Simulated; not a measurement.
OsRu, space group P-6m2: a test of the smearing width, run with the DFT code, driven from Python.

The script, `run_smear.py`:
```python
# -*- coding: utf-8 -*-
"""Smearing width test for OsRu."""

import csv
import warnings

import dft as az


def main():
    warnings.simplefilter("ignore", az.DeckWarning)

    lattice = az.Lattice.of(
        (2.72701, 0.0, 0.0),
        (-1.363505, 2.36166, 0.0),
        (0.0, 0.0, 4.30032),
    )
    sites = [
        ("Ru", (1 / 3, 2 / 3, 0.0)),
        ("Os", (2 / 3, 1 / 3, 0.5)),
    ]
    crystal = az.Crystal(lattice=lattice)
    for symbol, position in sites:
        crystal = crystal.atom(symbol, position)

    setup = crystal.calculation()
    setup = setup.pseudopotentials("paw")
    setup = setup.basis(380)
    setup = setup.kpoints(12, 12, 7).functional("pbe", dispersion="d3bjatm")
    setup = setup.scf(tolerance=1e-07).band_table()

    rows = []
    for value in [0.25, 0.15, 0.1, 0.05, 0.025]:
        summary = setup.occupations("fermi_dirac", width=value).run().report
        rows.append((value, summary["free_energy_ev"] / len(summary["lattice"]["sites"]), summary["n_iterations"], summary["gap_by_band_count_ev"], summary["n_kpoints"]))

    with open("smear.csv", "w", newline="") as handle:
        writer = csv.writer(handle)
        writer.writerow(["width (eV)", "F/atom (eV)", "iterations", "gap by band count (eV)", "k-points"])
        writer.writerows([round(v, 5) if isinstance(v, float) else v for v in row] for row in rows)

    # the last row is the reference
    for row in rows[:-1]:
        shift = 1000 * (row[1] - rows[-1][1])
        print(f"{row[0]}: {shift:+.2f} meV/atom" + ("  (within 1 meV)" if abs(shift) < 1 else ""))


if __name__ == "__main__":
    main()
```

Its results, one of them left out:

| width (eV) | F less the first row (meV/atom) |
| --- | --- |
| 0.025 | 0.00 |
| 0.05 | -2.69 |
| 0.1 | -11.81 |
| 0.15 | -26.49 |
| 0.25 | ? |

What is the missing value at a width of 0.25 eV?

For this scheme F falls about as the square of the width where the density of states is smooth. A straight line through the rows shown, against the width squared, has slope -1203.8 meV/eV² and intercept 0.47 meV, which gives -74.77 meV at 0.25 eV. The run gave -75.21 meV, a miss of 0.44 meV.

Notes:
- The cutoff lies under the one recommended for these potentials.
- The run is spin-unpolarised.
- Dispersion corrections can be off by several per cent in the lattices of metals, and by several GPa in the pressure at a fixed cell.
- The mesh is modest for a metal, so energies can be off by several to tens of meV an atom and pressures by half a GPa or more; differences at equal mesh fare better.
- Spin-orbit coupling, which matters for elements this heavy, is left out.
- The structure comes from a database of computed cells and needn't be a stable or known phase.
- The script silences the warnings on its input, which a real study should read.
- Cost: roughly 14 core-seconds.

(A comment or docstring line of the script was reworded after the run, the code is as it ran.)
